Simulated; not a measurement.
# AlGaAs2: other elements on the same sites, part 2 of 2

The structure type of AlGaAs2 is kept and its elements are changed: Al → In, As → P. Wanted are volume, gap and formation energy of each.

DFT r2SCAN, scalar-relativistic, plane waves, PAW. The steps go on from the part before.

## Step 5: The relaxation (InGaP2)

Contents of input.yaml:

```yaml
crystal:
  lattice:
    - [2.0068299198, 1.1586437944, 6.5886954168]
    - [-2.0068299198, 1.1586437944, 6.5886954168]
    - [0.0, -2.3172875888, 6.5886954168]
  atoms:
    - { symbol: In, position: [1.0005712494, 1.0005712494, 1.0005712494] }
    - { symbol: Ga, position: [0.5001901725, 0.5001901725, 0.5001901725] }
    - { symbol: P, position: [0.1298829712, 0.1298829712, 0.1298829712] }
    - { symbol: P, position: [0.6193566069, 0.6193566069, 0.6193566069] }
basis:
  ecutwfc: 500
kpoints:
  mp_grid: { grid: [12, 12, 12] }
hamiltonian:
  xc: r2scan
scf:
  occupations: { method: gaussian, width: 0.02 }
output:
  forces: true
  stress: true
  eigenvalues: true
relax:
  adjacent_minimum: "off"
  f_tol: 0.01
  max_steps: 60
  cell: { stress_tol: 0.1 }
```

Started as:

```console
$ dft run input.yaml --threads 1 --pin off --max-ram 2560MiB --backend cpu --events-out ev --progress --plain --runs-dir out
```

Standard output:

```text
Warning: RAYON_NUM_THREADS=1 ignored (pool sized by the plan → 1); use --threads N
basis.fft_grid_basis auto: the FFT boxes are laid along the combinations [[1, 0, -1], [0, 1, -1], [0, 0, 1]] of the cell's own vectors, 4.014, 4.014 and 6.984 Å long. The dense box has 30×30×54 points. Along the cell's own vectors, as sized, it would have 54×54×54, 3.24 times as many. Of the 6 symmetry operations that the crystal satisfies within crystal.symmetry.tolerance (time reversal apart; of a slab, those that keep its plane) the dense box along the cell's own vectors carries 6, and the one as laid loses 4 of those. basis.fft_grid_basis: typed keeps the cell's own vectors: state it where this run's energies or levels are differenced outside the engine with another run's, or held beside a run that keeps those vectors.
Engine: dft, x86_64-unknown-linux-gnu
Pseudopotentials: kind: paw
Pseudopotential: In, paw, valence charge 13, recommended cutoff 500 eV (meta_gga), In.paw
Pseudopotential: Ga, paw, valence charge 13, recommended cutoff 500 eV (meta_gga), Ga.paw
Pseudopotential: P, paw, valence charge 5, recommended cutoff 500 eV (meta_gga), P.paw
Functional definition: r2SCAN
  parameter k0 = 0.174
  parameter k1 = 0.065
  parameter a1 = 4.9479
  exchange = r2scan_x(k0 = k0, k1 = k1, a1 = a1)
  correlation = r2scan_c
Crystal: 4 atoms, lattice volume = 91.920 Å³
Basis set: ecut = 500 eV, 2383 PW (Γ), FFT grids on a1−a3, a2−a3, a3, exchange–correlation on 120×120×216 points (64 copies of the dense FFT grid, shifted against one another)
Bands: 22, of which v1, the nominal top of the filled ones, is band 18 counted from 1 (17 counted from 0)
Symmetry: 6 space group operations
Space group: R3m (ITA 160), of the structure as read, at distance tolerance 4.5e-5 Å
k-points: 189 of 1728 (time reversal used)
Non-local potential: In, projectors of the file, l = 0: 2, l = 1: 2, l = 2: 2, l = 3: 2
Non-local potential: Ga, projectors of the file, l = 0: 2, l = 1: 2, l = 2: 3, l = 3: 1
Non-local potential: P, projectors of the file, l = 0: 2, l = 1: 2, l = 2: 2
PAW form: soft (Blöchl's): semilocal exchange-correlation on the pseudo side does not see the compensation charge
PAW frozen core: In, regenerated for the run's functional (the file was generated under x = pbe(κ = 0.804, μ = 0.2195149727645171), c = pbe(β = 0.06672455060314922))
PAW frozen core: Ga, regenerated for the run's functional (the file was generated under x = pbe(κ = 0.804, μ = 0.2195149727645171), c = pbe(β = 0.06672455060314922))
PAW frozen core: P, regenerated for the run's functional (the file was generated under x = pbe(κ = 0.804, μ = 0.2195149727645171), c = pbe(β = 0.06672455060314922))
PAW one-centre angular grid: In, 590 points (default); XC on 289 of its mesh's 2783 points in the sphere
PAW one-centre angular grid: Ga, 590 points (default); XC on 160 Gauss nodes
PAW one-centre angular grid: P, 302 points (default); XC on 160 Gauss nodes
Initial density: superposition of atomic densities (neutral atoms: chi_scale 0, normalization atom), corrected by the library's trained network
Initial wavefunctions: pseudopotential atomic-orbital guess
Functional: x = r2scan, c = r2scan; τ floored in thin density (d = 2e-4 eV/Å³)
SCF iter   1: F=—  HF=-10922.043652 eV  |F-HF|=—  |Δ(HF+E_count)|=         —  Δρ=7.75e-3  dr2=3.90e-2  dr2_τ=1.85e-2  ethr=1.77e-3  ⟨swp⟩=6.8  Hψ=22895  notcnv=0
preconditioner: auto → Resta (q_TF=auto, 2.334 Å⁻¹)  ε∞=3.6  [insulator: Δε(μ)=1.056 eV  Ē_g=14.324 eV  σ=0.020 eV  W_gap=1.00  n_scr=22 (ndim 8)  ℏωp=23.2 eV  f_vac=0.017  D(μ)=0.00/eV (n_scr^D=0)  ε∞_Penn≈3.6]
SCF iter   2: F=—  HF=-10922.057767 eV  |F-HF|=—  |Δ(HF+E_count)|=   1.41e-2  Δρ=2.34e-3  dr2=3.56e-3  dr2_τ=1.96e-4  ethr=1.08e-4  ⟨swp⟩=3.0  Hψ=10533  notcnv=0
SCF iter   3: F=—  HF=-10922.057266 eV  |F-HF|=—  |Δ(HF+E_count)|=   5.00e-4  Δρ=1.65e-3  dr2=1.35e-3  dr2_τ=2.84e-5  ethr=9.88e-6  ⟨swp⟩=2.0  Hψ=8317  notcnv=0
SCF iter   4: F=—  HF=-10922.057382 eV  |F-HF|=—  |Δ(HF+E_count)|=   1.16e-4  Δρ=3.60e-4  dr2=1.09e-4  dr2_τ=3.73e-6  ethr=3.75e-6  ⟨swp⟩=2.9  Hψ=7687  notcnv=0
SCF iter   5: F=—  HF=-10922.057407 eV  |F-HF|=—  |Δ(HF+E_count)|=   2.49e-5  Δρ=7.26e-5  dr2=6.30e-6  dr2_τ=3.38e-7  ethr=3.03e-7  ⟨swp⟩=2.5  Hψ=6331  notcnv=0
SCF iter   6: F=—  HF=-10922.057410 eV  |F-HF|=—  |Δ(HF+E_count)|=   3.26e-6  Δρ=1.77e-5  dr2=5.79e-7  dr2_τ=1.70e-8  ethr=1.75e-8  ⟨swp⟩=2.6  Hψ=7786  notcnv=0
SCF iter   7: F=-10922.057410 eV  HF=-10922.057410 eV  |F-HF|=6.39e-9  |Δ(HF+E_count)|=   1.34e-7  Δρ=5.12e-6  dr2=2.78e-8  dr2_τ=2.18e-9  ethr=2.78e-10  ⟨swp⟩=7.9  Hψ=21861  notcnv=0
SCF 1 converged in 7 iterations: F = -10922.057410 eV  dr2 = 2.78e-8
relax step   1: F+E_penalty+E_count = -10922.05741027 eV  Δ(F+E_penalty+E_count) = +0.000e0 eV  max|allowed force component| = 2.206e-2 eV/Å  Δτ_max = 0.0000 Å  P = -0.007 GPa  Ω = 91.920 Å³  (7 SCF iters, dr2 threshold 1.00e-7 eV, accepted)
Crystal: 4 atoms, lattice volume = 91.914 Å³
Initial density: handed on by an earlier stage of this run
Initial wavefunctions: those handed on with the density
iter 1 solved again at ethr=1.24e-8 eV; its pass at ethr=3.10e-3 eV (dr2=4.48e-6 eV) is discarded
SCF iter   1: F=—  HF=-10922.057414 eV  |F-HF|=—  |Δ(HF+E_count)|=         —  Δρ=8.76e-5  dr2=4.49e-6  dr2_τ=2.96e-5  ethr=1.24e-8  ⟨swp⟩=3.3  Hψ=23612  notcnv=0
preconditioner: auto → Resta (q_TF=auto, 2.334 Å⁻¹)  ε∞=3.7  [insulator: Δε(μ)=1.084 eV  Ē_g=14.211 eV  σ=0.020 eV  W_gap=1.00  n_scr=22 (ndim 8)  ℏωp=23.2 eV  f_vac=0.012  D(μ)=0.00/eV (n_scr^D=0)  ε∞_Penn≈3.7]
SCF iter   2: F=—  HF=-10922.057441 eV  |F-HF|=—  |Δ(HF+E_count)|=   2.78e-5  Δρ=4.00e-5  dr2=1.10e-6  dr2_τ=5.71e-8  ethr=1.24e-8  ⟨swp⟩=2.4  Hψ=6978  notcnv=0
SCF iter   3: F=—  HF=-10922.057442 eV  |F-HF|=—  |Δ(HF+E_count)|=   1.24e-7  Δρ=2.08e-5  dr2=3.37e-7  dr2_τ=4.59e-9  ethr=3.05e-9  ⟨swp⟩=1.7  Hψ=4353  notcnv=0
SCF iter   4: F=-10922.057442 eV  HF=-10922.057442 eV  |F-HF|=1.94e-9  |Δ(HF+E_count)|=   8.88e-8  Δρ=2.88e-6  dr2=1.11e-8  dr2_τ=3.40e-10  ethr=8.45e-11  ⟨swp⟩=4.9  Hψ=21130  notcnv=0
SCF 2 converged in 4 iterations: F = -10922.057442 eV  dr2 = 1.11e-8
relax step   2: F+E_penalty+E_count = -10922.05744169 eV  Δ(F+E_penalty+E_count) = -3.143e-5 eV  max|allowed force component| = 8.312e-3 eV/Å  Δτ_max = 0.0010 Å  P = -0.004 GPa  Ω = 91.914 Å³  energy of the carried Pulay correction = +1.117e-6 eV  (4 SCF iters, dr2 threshold 3.04e-8 eV, accepted)
Initial wavefunctions: pseudopotential atomic-orbital guess (no wavefunctions were taken with the density)
iter 1 solved again at ethr=5.19e-7 eV; its pass at ethr=3.10e-3 eV (dr2=1.87e-4 eV) is discarded
SCF iter   1: F=—  HF=-10922.057441 eV  |F-HF|=—  |Δ(HF+E_count)|=         —  Δρ=3.86e-6  dr2=1.36e-8  dr2_τ=4.66e-10  ethr=5.19e-7  ⟨swp⟩=3.0  Hψ=33914  notcnv=0
eigensolver tolerance schedule: the retry pair's looser diagonalisation over-reported the residual by 13726.08 of it (diagonalisation noise at an unbounded share of the residual, at the tolerance the schedule requests for it); recorded, not acted on — ethr = c·dr2/N_el stays at c = 1.0e-1
SCF iter   2: F=—  HF=-10922.057441 eV  |F-HF|=—  |Δ(HF+E_count)|=   7.40e-8  Δρ=2.76e-6  dr2=6.12e-9  dr2_τ=1.96e-10  ethr=3.78e-11  ⟨swp⟩=4.0  Hψ=11567  notcnv=0
SCF iter   3: F=—  HF=-10922.057441 eV  |F-HF|=—  |Δ(HF+E_count)|=   1.56e-9  Δρ=1.57e-6  dr2=2.68e-9  dr2_τ=3.72e-11  ethr=1.70e-11  ⟨swp⟩=2.0  Hψ=5119  notcnv=0
SCF iter   4: F=—  HF=-10922.057441 eV  |F-HF|=—  |Δ(HF+E_count)|=   2.16e-9  Δρ=9.48e-7  dr2=4.39e-10  dr2_τ=3.76e-11  ethr=7.45e-12  ⟨swp⟩=2.0  Hψ=7568  notcnv=0
SCF iter   5: F=-10922.057441 eV  HF=-10922.057441 eV  |F-HF|=1.27e-10  |Δ(HF+E_count)|=  3.15e-10  Δρ=3.89e-7  dr2=6.32e-11  dr2_τ=2.43e-12  ethr=1.00e-12  ⟨swp⟩=6.0  Hψ=20137  notcnv=0
SCF 3 converged in 5 iterations: F = -10922.057441 eV  dr2 = 6.32e-11
relax step   3: F+E_penalty+E_count = -10922.05744088 eV  Δ(F+E_penalty+E_count) = +8.132e-7 eV  max|allowed force component| = 8.300e-3 eV/Å  Δτ_max = 0.0000 Å  P = -0.004 GPa  Ω = 91.914 Å³  stress off target by 3.10e-2 GPa  SCF on the basis re-selected at this cell (its energy is not comparable with the rows above)  (5 SCF iters)
basis re-selected at this cell: Δ(F+E_penalty+E_count) = +8.132e-7 eV, ΔP = +0.000 GPa vs the last step (what re-selecting the basis moved, of the pressure what is left beyond the Pulay correction that the steps carried, after the strain that the cell walked since its last selection, with what the two solves' SCF thresholds leave and, on support functions, any second-order correction that the steps lacked; it is no measure of the basis error at this ecutwfc). This SCF's stress stands 3.10e-2 GPa from its target on what of the cell is left free (relax.cell.stress_tol is 1.00e-1 GPa) and its largest allowed force component is 8.30e-3 eV/Å (relax.f_tol is 1.00e-2 eV/Å): within both
SCF converged after 5 iterations
Free energy (F): -10922.057441 eV
Harris-Foulkes:  -10922.057441 eV  (|F-HF|=1.27e-10)
Internal energy: -10922.057441 eV  (E = F + TS)
E sigma→0 (E₀):  -10922.057441 eV
Fermi energy:    7.366338 eV
--- Per-component energies (eV) ---
  E_band       = -133.902057
  E_kinetic    = 497.938356
  E_local      = -3634.080943  (includes V_loc(G=0)·N_el)
  E_nonlocal   = 862.271014
  E_hartree    = 1587.802031
  E_xc         = -379.494862
  E_vxc        = -295.383963  (∫ρ·V_xc dr)
  E_paw        = -7341.740623  (= ΣΔE_a)
  E_vpaw       = -756.466114  (= ΣTr[D̂ρ^β])
  E_aug_tail   = -0.000028  (compensation charges beyond the density's cutoff)
  E_vtau       = 16.215152  (kinetic-family band-sum trace: ∫τ·v_τ [+ j·A + Jᵃ·Aᵃ] dr)
  E_ewald      = -2514.883177
  E_core_change = 0.130792  (= ΣΔE_core)
  E_smearing   = -0.000000  (= −TS)
  E_closure    = -0.000000  (closes the sum)
  Σ components = -10922.057441   (vs F -10922.057441, Δ=0.00e0)
--- Forces (eV/Å), atoms counted from 1 ---
  atom   1  In    -0.00000000     0.00000000    -0.00164507
  atom   2  Ga     0.00000000     0.00000000     0.00830023
  atom   3  P     -0.00000000    -0.00000000     0.00009075
  atom   4  P      0.00000000    -0.00000000    -0.00674542
  max |Σ_I F_I| component: 4.86e-7 eV/Å
--- Stress (GPa, compression-positive) ---
        0.009776       0.000000       0.000000
        0.000000       0.009776       0.000000
        0.000000       0.000000      -0.030972
  P = ⅓ Tr σ = -0.0038 GPa (-0.038 kbar)
--- Band table (eV; the first three rows and the last of 189) ---
  k-point 0: bands = ["-8.4101", "-8.3384", "-8.3384", "-8.2647", "-8.2647", "-7.9787", "-7.9109", "-7.9109", "-7.7440", "-7.7440", "-5.6947", "-3.7381", "0.3828", "5.5512", "5.5512", "6.6106", "6.8244", "6.8244", "7.9080", "8.9265", "10.9128", "10.9128"]
  k-point 1: bands = ["-8.4095", "-8.3413", "-8.3363", "-8.2656", "-8.2644", "-7.9810", "-7.9126", "-7.9056", "-7.7471", "-7.7434", "-5.6136", "-3.6846", "0.4344", "4.9808", "5.4569", "6.1217", "6.5309", "6.6603", "8.5061", "9.3495", "10.8008", "11.1532"]
  k-point 2: bands = ["-8.4084", "-8.3487", "-8.3309", "-8.2679", "-8.2634", "-7.9948", "-7.9093", "-7.8916", "-7.7550", "-7.7411", "-5.3765", "-3.5341", "0.5659", "3.9782", "4.9654", "5.2242", "6.2012", "6.2730", "9.2114", "9.9570", "10.6421", "11.5359"]
  k-point 188: bands = ["-8.4065", "-8.3373", "-8.3373", "-8.2637", "-8.2637", "-7.9889", "-7.9126", "-7.9126", "-7.7446", "-7.7446", "-5.1085", "-4.7601", "2.7841", "3.1307", "5.7726", "5.7726", "6.4301", "6.4301", "8.3757", "9.6672", "11.4056", "11.4056"]
--- Relaxed structure (2 steps of the walk, 2 accepted, 1 SCFs on fresh bases) ---
  F+E_penalty+E_count = -10922.05744088 eV   max|allowed force component| = 8.300e-3 eV/Å   (the final SCF, on the basis selected at the relaxed cell)
  cell:  # Å, volume = 91.9136 Å³
    - [2.0067323951857494, 1.1585874885520346, 6.588861281927822]
    - [-2.0067323951857494, 1.1585874885520346, 6.588861281927822]
    - [-1.1422077849360813e-20, -2.3171749771040693, 6.588861281927822]
  atoms:
    - { symbol: In, position: [1.000624343809505, 1.000624343809505, 1.000624343809505] }
    - { symbol: Ga, position: [0.5002184818489723, 0.5002184818489723, 0.5002184818489723] }
    - { symbol: P, position: [0.12984589460609497, 0.12984589460609497, 0.12984589460609497] }
    - { symbol: P, position: [0.6193122797354278, 0.6193122797354278, 0.6193122797354278] }
```

It took 7.4 min on 1 thread of Intel Xeon at 2.50GHz (Skylake/Cascade Lake), shared host; peak memory 0.85 GiB.

Step by step:

| step | E - E(step 1) (eV/cell) | largest force component (eV/Å) | pressure (GPa) | volume (Å³) |
| --- | --- | --- | --- | --- |
| 1 | 0.0000 | 0.0221 | -0.01 | 91.92 |
| 2 | 0.0000 | 0.0083 | 0.00 | 91.91 |
| 3 | 0.0000 | 0.0083 | 0.00 | 91.91 |

Step 1 is the start. Step 3 repeats the geometry before it on a plane-wave basis chosen anew for that cell, so its energy need not be comparable with the rows above.

Lengths and angles in the start's conventional setting:

|  | before | after | change |
| --- | --- | --- | --- |
| a (Å) | 4.014 | 4.013 | 0.0 % |
| b (Å) | 4.014 | 4.013 | 0.0 % |
| c (Å) | 19.766 | 19.767 | 0.0 % |
| volume (Å³/atom) | 22.98 | 22.98 | 0.0 % |
| shortest distance (Å) | 2.355 | 2.354 | -0.1 % |
| space group (0.01 Å) | R3m | R3m | same |

Forces and stress were held to the start's 6 operations: a distortion of lower symmetry was not tested.

## Step 6: Band edges over the zone (InGaP2)

Contents of input.yaml:

```yaml
crystal:
  lattice:
    - [2.0067323952, 1.1585874886, 6.5888612819]
    - [-2.0067323952, 1.1585874886, 6.5888612819]
    - [0.0, -2.3171749771, 6.5888612819]
  atoms:
    - { symbol: In, position: [1.0006243438, 1.0006243438, 1.0006243438] }
    - { symbol: Ga, position: [0.5002184818, 0.5002184818, 0.5002184818] }
    - { symbol: P, position: [0.1298458946, 0.1298458946, 0.1298458946] }
    - { symbol: P, position: [0.6193122797, 0.6193122797, 0.6193122797] }
basis:
  ecutwfc: 500
kpoints:
  mp_grid: { grid: [12, 12, 12] }
  band_path: { path: [VBM, CBM], npoints: 2 }
hamiltonian:
  xc: r2scan
scf:
  occupations: { method: gaussian, width: 0.02 }
output:
  forces: true
  stress: true
  eigenvalues: true
checkpoint:
  read: start.run
  write: ck
  compress: false
  write_wavefunctions: false
  write_every: 100000
```

Started as:

```console
$ dft run input.yaml --threads 1 --pin off --max-ram 2560MiB --backend cpu --events-out ev --progress --plain --runs-dir out
```

Standard output:

```text
Warning: RAYON_NUM_THREADS=1 ignored (pool sized by the plan → 1); use --threads N
basis.fft_grid_basis auto: the FFT boxes are laid along the combinations [[1, 0, -1], [0, 1, -1], [0, 0, 1]] of the cell's own vectors, 4.013, 4.013 and 6.984 Å long. The dense box has 30×30×54 points. Along the cell's own vectors, as sized, it would have 54×54×54, 3.24 times as many. Of the 6 symmetry operations that the crystal satisfies within crystal.symmetry.tolerance (time reversal apart; of a slab, those that keep its plane) the dense box along the cell's own vectors carries 6, and the one as laid loses 4 of those. basis.fft_grid_basis: typed keeps the cell's own vectors: state it where this run's energies or levels are differenced outside the engine with another run's, or held beside a run that keeps those vectors.
[... 11 set-up lines as earlier in the session ...]
Crystal: 4 atoms, lattice volume = 91.914 Å³
Basis set: ecut = 500 eV, 2383 PW (Γ), FFT grids on a1−a3, a2−a3, a3, exchange–correlation on 120×120×216 points (64 copies of the dense FFT grid, shifted against one another)
Bands: 22, of which v1, the nominal top of the filled ones, is band 18 counted from 1 (17 counted from 0)
[... 2 set-up lines as earlier in the session ...]
k-points: 189 of 1728 (time reversal used)
[... 10 set-up lines as earlier in the session ...]
Initial density: read from a saved state, or passed on in memory by an earlier SCF of this step, an earlier step, the calling program or the single point that the run made first
[... 2 set-up lines as earlier in the session ...]
iter 1 solved again at ethr=5.20e-7 eV; its pass at ethr=3.10e-3 eV (dr2=1.87e-4 eV) is discarded
SCF iter   1: F=—  HF=-10922.057440 eV  |F-HF|=—  |Δ(HF+E_count)|=         —  Δρ=2.65e-6  dr2=2.82e-9  dr2_τ=1.29e-10  ethr=5.20e-7  ⟨swp⟩=3.0  Hψ=33914  notcnv=0
eigensolver tolerance schedule: the retry pair's looser diagonalisation over-reported the residual by 66327.76 of it (diagonalisation noise at an unbounded share of the residual, at the tolerance the schedule requests for it); recorded, not acted on — ethr = c·dr2/N_el stays at c = 1.0e-1
preconditioner: auto → Resta (q_TF=auto, 2.334 Å⁻¹)  ε∞=3.7  [insulator: Δε(μ)=1.084 eV  Ē_g=14.211 eV  σ=0.020 eV  W_gap=1.00  n_scr=22 (ndim 8)  ℏωp=23.2 eV  f_vac=0.012  D(μ)=0.00/eV (n_scr^D=0)  ε∞_Penn≈3.7]
SCF iter   2: F=—  HF=-10922.057441 eV  |F-HF|=—  |Δ(HF+E_count)|=   8.23e-7  Δρ=2.03e-6  dr2=2.00e-9  dr2_τ=1.39e-10  ethr=7.84e-12  ⟨swp⟩=8.6  Hψ=24070  notcnv=0
SCF iter   3: F=-10922.057441 eV  HF=-10922.057441 eV  |F-HF|=1.09e-9  |Δ(HF+E_count)|=   2.20e-9  Δρ=9.19e-7  dr2=3.79e-10  dr2_τ=2.36e-11  ethr=5.57e-12  ⟨swp⟩=2.1  Hψ=12357  notcnv=0
SCF 1 converged in 3 iterations: F = -10922.057441 eV  dr2 = 3.79e-10
NSCF: frozen V_eff on 32 k-points
NSCF: frozen V_eff on 32 k-points
NSCF: frozen V_eff on 32 k-points
NSCF: frozen V_eff on 32 k-points
NSCF: frozen V_eff on 17 k-points
NSCF: frozen V_eff on 3 k-points
NSCF: frozen V_eff on 3 k-points
NSCF: frozen V_eff on 3 k-points
NSCF: frozen V_eff on 3 k-points
NSCF: frozen V_eff on 3 k-points
NSCF: frozen V_eff on 3 k-points
SCF converged after 3 iterations
Free energy (F): -10922.057441 eV
Harris-Foulkes:  -10922.057441 eV  (|F-HF|=1.09e-9)
Internal energy: -10922.057441 eV  (E = F + TS)
E sigma→0 (E₀):  -10922.057441 eV
Fermi energy:    7.366335 eV
--- Per-component energies (eV) ---
  E_band       = -133.902944
  E_kinetic    = 497.938255
  E_local      = -3634.081896  (includes V_loc(G=0)·N_el)
  E_nonlocal   = 862.270763
  E_hartree    = 1587.802949
  E_xc         = -379.494834
  E_vxc        = -295.383919  (∫ρ·V_xc dr)
  E_paw        = -7341.740265  (= ΣΔE_a)
  E_vpaw       = -756.466101  (= ΣTr[D̂ρ^β])
  E_aug_tail   = -0.000028  (compensation charges beyond the density's cutoff)
  E_vtau       = 16.215149  (kinetic-family band-sum trace: ∫τ·v_τ [+ j·A + Jᵃ·Aᵃ] dr)
  E_ewald      = -2514.883177
  E_core_change = 0.130792  (= ΣΔE_core)
  E_smearing   = -0.000000  (= −TS)
  E_closure    = 0.000000  (closes the sum)
  Σ components = -10922.057441   (vs F -10922.057441, Δ=0.00e0)
--- Forces (eV/Å), atoms counted from 1 ---
  atom   1  In     0.00000000    -0.00000000    -0.00164725
  atom   2  Ga     0.00000000     0.00000000     0.00830430
  atom   3  P      0.00000000     0.00000000     0.00008796
  atom   4  P      0.00000000    -0.00000000    -0.00674542
  max |Σ_I F_I| component: 3.99e-7 eV/Å
--- Stress (GPa, compression-positive) ---
        0.009779       0.000000       0.000000
        0.000000       0.009779      -0.000000
        0.000000      -0.000000      -0.030978
  P = ⅓ Tr σ = -0.0038 GPa (-0.038 kbar)
--- Band table (eV; the first three rows and the last of 189) ---
  k-point 0: bands = ["-8.4102", "-8.3385", "-8.3385", "-8.2648", "-8.2648", "-7.9787", "-7.9109", "-7.9109", "-7.7440", "-7.7440", "-5.6947", "-3.7381", "0.3828", "5.5512", "5.5512", "6.6106", "6.8244", "6.8244", "7.9080", "8.9265", "10.9128", "10.9128"]
  k-point 1: bands = ["-8.4096", "-8.3413", "-8.3364", "-8.2657", "-8.2645", "-7.9810", "-7.9126", "-7.9056", "-7.7471", "-7.7434", "-5.6136", "-3.6846", "0.4344", "4.9808", "5.4569", "6.1217", "6.5309", "6.6603", "8.5061", "9.3495", "10.8008", "11.1532"]
  k-point 2: bands = ["-8.4085", "-8.3488", "-8.3310", "-8.2680", "-8.2635", "-7.9948", "-7.9093", "-7.8916", "-7.7550", "-7.7411", "-5.3765", "-3.5341", "0.5659", "3.9782", "4.9654", "5.2242", "6.2012", "6.2730", "9.2114", "9.9570", "10.6421", "11.5358"]
  k-point 188: bands = ["-8.4066", "-8.3374", "-8.3374", "-8.2638", "-8.2638", "-7.9889", "-7.9126", "-7.9126", "-7.7446", "-7.7446", "-5.1085", "-4.7601", "2.7841", "3.1307", "5.7726", "5.7726", "6.4301", "6.4301", "8.3757", "9.6672", "11.4056", "11.4056"]
```

Wall time 3.2 min (1 thread of Intel Xeon at 2.50GHz (Skylake/Cascade Lake), shared host); peak memory 0.8 GiB.

start.run is the saved state of the run that this one goes on from.

Valence top (0.000, 0.000, 0.000), conduction bottom (0.000, 0.000, 0.000) in fractional k; the gap is 1.084 eV.

## Step 7: Side by side

Lengths are those of the vectors of the cell that was run:

| swap | formula | volume (Å³/atom) | a (Å) | b (Å) | c (Å) | gap (eV) | space group | ΔH_f (eV/atom) |
| --- | --- | --- | --- | --- | --- | --- | --- | --- |
| none | AlGaAs2 | 22.82 | 6.948 | 6.948 | 6.948 | 1.34 d | R3m (160) | -0.536 |
| Al → In, As → P | InGaP2 | 22.98 | 6.984 | 6.984 | 6.984 | 1.08 d | R3m (160) | -0.411 |

Lengths are those of the computed cell. Gaps are Kohn-Sham gaps over the whole zone (d direct, i indirect). ΔH_f is taken against the elements in their standard states, computed with the same functional; temperature and zero-point motion are left out.

## Step 8: Outcome

What follows sums up all 2 parts.

| quantity | value |
| --- | --- |
| Al → In, As → P (InGaP2) | 22.98 Å³/atom, gap 1.08 eV, ΔH_f -0.41 eV/atom |

In words: The volume per atom moves by +0.7 % with Al → In, As → P. Both keep a gap; it moves in InGaP2, from 1.34 to 1.08 eV. AlGaAs2 has the lowest formation energy in this structure (-0.54 eV/atom). A negative value alone does not show stability: other structures and competing compounds were not computed.

Spin-orbit coupling is left out, though the cell holds In; it can move the gap.
